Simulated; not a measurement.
# BGeH (singlet): correlated methods under varied settings at distance B2–H3 = 3.985 Å, part 2 of 2

Gaussian basis; the settings change from run to run.

## 7. CCSDT(Q)/B on UHF/cc-pVDZ

in.yaml reads:

```yaml
crystal:
  periodic: [false, false, false]
  atoms:
    - {symbol: Ge, position_ang: [0.000000, 0.000000, -2.636873]}
    - {symbol: B, position_ang: [0.000000, 0.000000, -0.674063]}
    - {symbol: H, position_ang: [0.000000, 0.000000, 3.310937]}
basis:
  gaussian: {orbitals: cc-pVDZ, fitting: {mean_field: def2-universal-jkfit}}
magnetization: {spin_polarized: true, initial_magnetization: 0}
correlation: {method: ccsdt_q_b, electrons: outside_noble_gas}
```

Run with:

```sh
$ dft run in.yaml --threads 1 --pin off --events-out ev --progress --plain --max-ram 2393MiB
```

Output, cut to the lines that bear on the results:

```text
Functional definition: HF
  name "HF"
  cite "Fock, Z. Phys. 61, 126 (1930) doi:10.1007/BF01340294"
  parent pbe
[...]
359 factors; integrals over basis functions are off by at most 7.1e-1 eV
[...]
mean field -57154.18664687 eV, -2100.3776187733 hartree, gradient 2.8e-6 eV, S^2 2.050164; 19 other end points of the search recorded, 0 dependent functions left out
determinant -57154.18664687 eV, -2100.3776187733 hartree, with singles and doubles -57157.74185676 eV, -2100.5082703270 hartree
determinant -57154.09964787 eV, -2100.3744216190 hartree, with singles and doubles -57157.72936095 eV, -2100.5078111145 hartree
determinant -57153.15825448 eV, -2100.3398260501 hartree, with singles and doubles -57157.02984182 eV, -2100.4821042606 hartree
determinant -57152.67562577 eV, -2100.3220897722 hartree, with singles and doubles -57156.55801297 eV, -2100.4647648700 hartree
determinant -57152.51212559 eV, -2100.3160812513 hartree, with singles and doubles -57157.18720054 eV, -2100.4878870867 hartree
[...]
determinant -57152.45319029 eV, -2100.3139154191 hartree, with singles and doubles -57157.22462892 eV, -2100.4892625544 hartree
determinant -57152.40249695 eV, -2100.3120524732 hartree, with singles and doubles -57157.23193345 eV, -2100.4895309909 hartree
15 core orbitals not correlated: weight in the atoms' cores, before any rotation towards them, 0.999 or more for the frozen orbitals, at most 0.001 for the correlated occupied ones
reference -57154.18664687 eV, -2100.3776187733 hartree; 4, 4 occupied and 27, 27 virtual orbitals, 359 factors
second order -2.67362739 eV of doubles, -0.00000000 eV of singles
cycle   1  -3.20195070 eV  change   -5.3e-1 eV  update   8.7e-2
[...]
cycle  43  -4.13214251 eV  change    6.6e-9 eV  update   9.2e-7
perturbative correction -0.17757265 eV, -0.0065256747 hartree
WARN: in the space of 8 natural orbitals, full CI finds another state of this spin 0.288 eV below this run's state, or below the method's energy where it doesn't find this run's state
WARN: the results are in doubt because among natural orbitals full CI differs from the method by +1.114 eV
Total energy: -57158.49636203 eV, -2100.5359978844 hartree
In doubt: among natural orbitals full CI differs from the method by +1.114 eV
```

It took 23 s on 1 thread of Intel Xeon 6975P-C, shared host.

From the report: ⟨S²⟩ of the determinant 2.050 (pure singlet: 0.00); correlation -4.3097 eV; T1 0.033; largest double amplitude 0.59. The determinant is far from a pure spin state, so its energy mixes those of several spin states (harmless only where they are near-degenerate, as at dissociation). The program marks this result as in doubt; its last lines say why.

## 8. BCCD on UHF/cc-pVDZ

in.yaml reads:

```yaml
crystal:
  periodic: [false, false, false]
  atoms:
    - {symbol: Ge, position_ang: [0.000000, 0.000000, -2.636873]}
    - {symbol: B, position_ang: [0.000000, 0.000000, -0.674063]}
    - {symbol: H, position_ang: [0.000000, 0.000000, 3.310937]}
basis:
  gaussian: {orbitals: cc-pVDZ}
magnetization: {spin_polarized: true, initial_magnetization: 0}
correlation: {method: bccd, electrons: outside_noble_gas}
output: {forces: true}
```

Launched as before.

Output, cut to the lines that bear on the results:

```text
Functional definition: HF
  name "HF"
  cite "Fock, Z. Phys. 61, 126 (1930) doi:10.1007/BF01340294"
  parent pbe
[...]
504 factors; integrals over basis functions are off by at most 1.0e-3 eV
[...]
mean field -57154.18888770 eV, -2100.3777011222 hartree, gradient 9.1e-6 eV, S^2 2.050158; 24 other end points of the search recorded, 0 dependent functions left out
determinant -57154.18888770 eV, -2100.3777011222 hartree, with singles and doubles -57157.74337467 eV, -2100.5083261092 hartree
determinant -57154.10142498 eV, -2100.3744869265 hartree, with singles and doubles -57157.73070273 eV, -2100.5078604238 hartree
determinant -57153.15997457 eV, -2100.3398892624 hartree, with singles and doubles -57157.03132372 eV, -2100.4821587195 hartree
determinant -57153.11309395 eV, -2100.3381664313 hartree, with singles and doubles -57157.19665769 eV, -2100.4882346307 hartree
[...]
15 core orbitals not correlated: weight in the atoms' cores, before any rotation towards them, 0.999 or more for the frozen orbitals, at most 0.001 for the correlated occupied ones
reference -57154.18888770 eV, -2100.3777011222 hartree; 4, 4 occupied and 27, 27 virtual orbitals, 504 factors
second order -2.67304923 eV of doubles, -0.00000000 eV of singles
cycle   1  -3.56583901 eV  change    7.4e-3 eV  update   1.4e-2
[...]
cycle  22  -3.56570556 eV  change    1.0e-8 eV  update   5.9e-8
WARN: the results are in doubt because among natural orbitals the method converges to other amplitudes
[...]
Total energy: -57157.75459326 eV, -2100.5087383847 hartree
Atom 0 at     0.000000     0.000000    -2.636873 Å, force    -0.000000     0.000000    -0.927803 eV/Å
Atom 1 at     0.000000     0.000000    -0.674063 Å, force    -0.000000    -0.000000     0.911918 eV/Å
Atom 2 at     0.000000     0.000000     3.310937 Å, force     0.000000     0.000000     0.015885 eV/Å
Dipole moment:     0.000000    -0.000000    -0.130374 e Å
In doubt: among natural orbitals the method converges to other amplitudes
```

Wall time 16 s (1 thread of Intel Xeon 6975P-C, shared host).

From the report: ⟨S²⟩ of the determinant 2.050 (pure singlet: 0.00); correlation -3.5657 eV; largest double amplitude 0.13. The determinant is far from a pure spin state, so its energy mixes those of several spin states (harmless only where they are near-degenerate, as at dissociation). The program marks this result as in doubt; its last lines say why.

## 9. BCCD(T)/6-31G*

in.yaml reads:

```yaml
crystal:
  periodic: [false, false, false]
  atoms:
    - {symbol: Ge, position_ang: [0.000000, 0.000000, -2.636873]}
    - {symbol: B, position_ang: [0.000000, 0.000000, -0.674063]}
    - {symbol: H, position_ang: [0.000000, 0.000000, 3.310937]}
basis:
  gaussian: {orbitals: "6-31G*", fitting: {mean_field: def2-universal-jkfit}}
magnetization: {spin_polarized: false}
hamiltonian: {xc: {name: B3LYP}}
correlation: {method: bccd_t, electrons: valence}
output: {forces: true}
```

Launched as before.

Output, cut to the lines that bear on the results:

```text
Functional definition: B3LYP
  name "B3LYP"
  cite "Stephens, Devlin, Chabalowski & Frisch, J. Phys. Chem. 98, 11623 (1994) doi:10.1021/j100096a001"
  cite "Becke, Phys. Rev. A 38, 3098 (1988) doi:10.1103/PhysRevA.38.3098"
  cite "Lee, Yang & Parr, Phys. Rev. B 37, 785 (1988) doi:10.1103/PhysRevB.37.785"
  cite "Vosko, Wilk & Nusair, Can. J. Phys. 58, 1200 (1980) doi:10.1139/p80-159"
[...]
359 factors; integrals over basis functions are off by at most 2.0e-1 eV
[...]
mean field -57194.61535107 eV, -2101.8633462490 hartree, gradient 2.0e-6 eV, S^2 0.000000; 9 other end points of the search recorded, 0 dependent functions left out; unrestricted orbitals would lower it
unrestricted determinant -57146.97726262 eV, -2100.1126787890 hartree, S^2 2.0168
10 core orbitals not correlated: weight in the atoms' cores, before any rotation towards them, 1.000 or more for the frozen orbitals, at most 0.000 for the correlated occupied ones
reference -57140.80335683 eV, -2099.8857919359 hartree; 9, 9 occupied and 33, 33 virtual orbitals, 359 factors
second order -12.18724827 eV of doubles, -0.52979067 eV of singles
cycle   1  -9.95148636 eV  change    -1.2e0 eV  update   1.7e-1
[...]
cycle  96  -13.01392112 eV  change   -8.2e-9 eV  update   3.0e-8
perturbative correction -1.08074452 eV, -0.0397166285 hartree
WARN: the results are in doubt because among natural orbitals full CI differs from the method by +0.125 eV
[...]
Total energy: -57154.89802247 eV, -2100.4037613445 hartree
Atom 0 at     0.000000     0.000000    -2.636873 Å, force    -0.000010     0.000000    -1.252858 eV/Å
Atom 1 at     0.000000     0.000000    -0.674063 Å, force     0.000014    -0.000000     1.086178 eV/Å
Atom 2 at     0.000000     0.000000     3.310937 Å, force    -0.000005     0.000000     0.166681 eV/Å
Dipole moment:     0.003734     0.000000    -0.032146 e Å
In doubt: among natural orbitals full CI differs from the method by +0.125 eV
```

Run time: 8.5 s. Hardware: 1 thread of Intel Xeon 6975P-C, shared host.

From the report: correlation -14.0947 eV; largest double amplitude 0.81. Mind the lines of doubt at the end of the log.

## 10. BCCD(T) on UHF/6-31G*

in.yaml reads:

```yaml
crystal:
  periodic: [false, false, false]
  atoms:
    - {symbol: Ge, position_ang: [0.000000, 0.000000, -2.636873]}
    - {symbol: B, position_ang: [0.000000, 0.000000, -0.674063]}
    - {symbol: H, position_ang: [0.000000, 0.000000, 3.310937]}
basis:
  gaussian: {orbitals: "6-31G*"}
magnetization: {spin_polarized: true, initial_magnetization: 0}
hamiltonian: {pseudopotentials: {relativity: none}}
correlation: {method: bccd_t, electrons: outside_noble_gas}
output: {forces: true}
```

The command is unchanged.

Output, cut to the lines that bear on the results:

```text
Functional definition: HF
  name "HF"
  cite "Fock, Z. Phys. 61, 126 (1930) doi:10.1007/BF01340294"
  parent pbe
[...]
481 factors; integrals over basis functions are off by at most 7.4e-4 eV
[...]
mean field -57147.06302498 eV, -2100.1158304975 hartree, gradient 2.5e-6 eV, S^2 2.048248; 30 other end points of the search recorded, 0 dependent functions left out
determinant -57147.06302498 eV, -2100.1158304975 hartree, with singles and doubles -57150.60980309 eV, -2100.2461721888 hartree
determinant -57146.98004726 eV, -2100.1127811224 hartree, with singles and doubles -57150.59063013 eV, -2100.2454675957 hartree
determinant -57146.10124390 eV, -2100.0804856947 hartree, with singles and doubles -57149.88516956 eV, -2100.2195423979 hartree
determinant -57146.02356899 eV, -2100.0776311945 hartree, with singles and doubles -57149.92214637 eV, -2100.2209012704 hartree
[...]
reference -57147.06302498 eV, -2100.1158304975 hartree; 4, 4 occupied and 33, 33 virtual orbitals, 481 factors
second order -2.68095805 eV of doubles, -0.00000000 eV of singles
cycle   1  -3.55230892 eV  change    8.2e-3 eV  update   1.5e-2
[...]
cycle  24  -3.55162649 eV  change    2.1e-8 eV  update   9.4e-8
perturbative correction -0.25555913 eV, -0.0093916249 hartree
WARN: the results are in doubt because among natural orbitals the method converges to other amplitudes
[...]
Total energy: -57150.87021061 eV, -2100.2557419886 hartree
Atom 0 at     0.000000     0.000000    -2.636873 Å, force    -0.000000     0.000000    -0.695020 eV/Å
Atom 1 at     0.000000     0.000000    -0.674063 Å, force    -0.000000    -0.000000     0.685625 eV/Å
Atom 2 at     0.000000     0.000000     3.310937 Å, force    -0.000000    -0.000000     0.009395 eV/Å
Dipole moment:    -0.000000    -0.000000    -0.032713 e Å
In doubt: among natural orbitals the method converges to other amplitudes
```

Wall time 24 s (1 thread of Intel Xeon 6975P-C, shared host).

From the report: ⟨S²⟩ of the determinant 2.048 (pure singlet: 0.00); correlation -3.8072 eV; largest double amplitude 0.14. The determinant is far from a pure spin state, so its energy mixes those of several spin states (harmless only where they are near-degenerate, as at dissociation). Mind the lines of doubt at the end of the log.

## 11. All runs side by side

 † marks a result that the program doubts.

| level | correlated | functions | energy (eV) | time |
| --- | --- | --- | --- | --- |
| HF/6-31G |  | 40 | -57145.3021 | 1.8 s |
| CCSDT(Q)/B/STO-3G (on PBE0 orbitals) † | valence | 24 | -56502.5733 | 3.1 s |
| HF/STO-3G |  | 24 | -56500.4955 | 0.78 s |
| MP2 on RHF/cc-pVDZ (relativity set) | valence | 46 | -57621.3872 | 1.6 s |
| MRCISD+Q(2,7)/cc-pVDZ (excited root 2 of an average) † | outside noble gas | 46 | -57155.0143 | 15 s |
| CCSDT(Q)/B on UHF/cc-pVDZ † | outside noble gas | 46 | -57158.4964 | 23 s |
| BCCD on UHF/cc-pVDZ † | outside noble gas | 46 | -57157.7546 | 16 s |
| BCCD(T)/6-31G* (on B3LYP orbitals) † | valence | 52 | -57154.8980 | 8.5 s |
| BCCD(T) on UHF/6-31G* † | outside noble gas | 52 | -57150.8702 | 24 s |

## 12. Summary of results

This closing draws on all 2 parts.

| quantity | value |
| --- | --- |
| runs | 9 |
| quickest | HF/STO-3G, 0.78 s |
| slowest | BCCD(T) on UHF/6-31G* †, 24 s |

What this shows: Total energies in different bases, with other cores or another treatment of relativity can't be set against each other. BCCD(T) on UHF/6-31G* † took 31 times as long as HF/STO-3G; the jobs differ in more than the method.
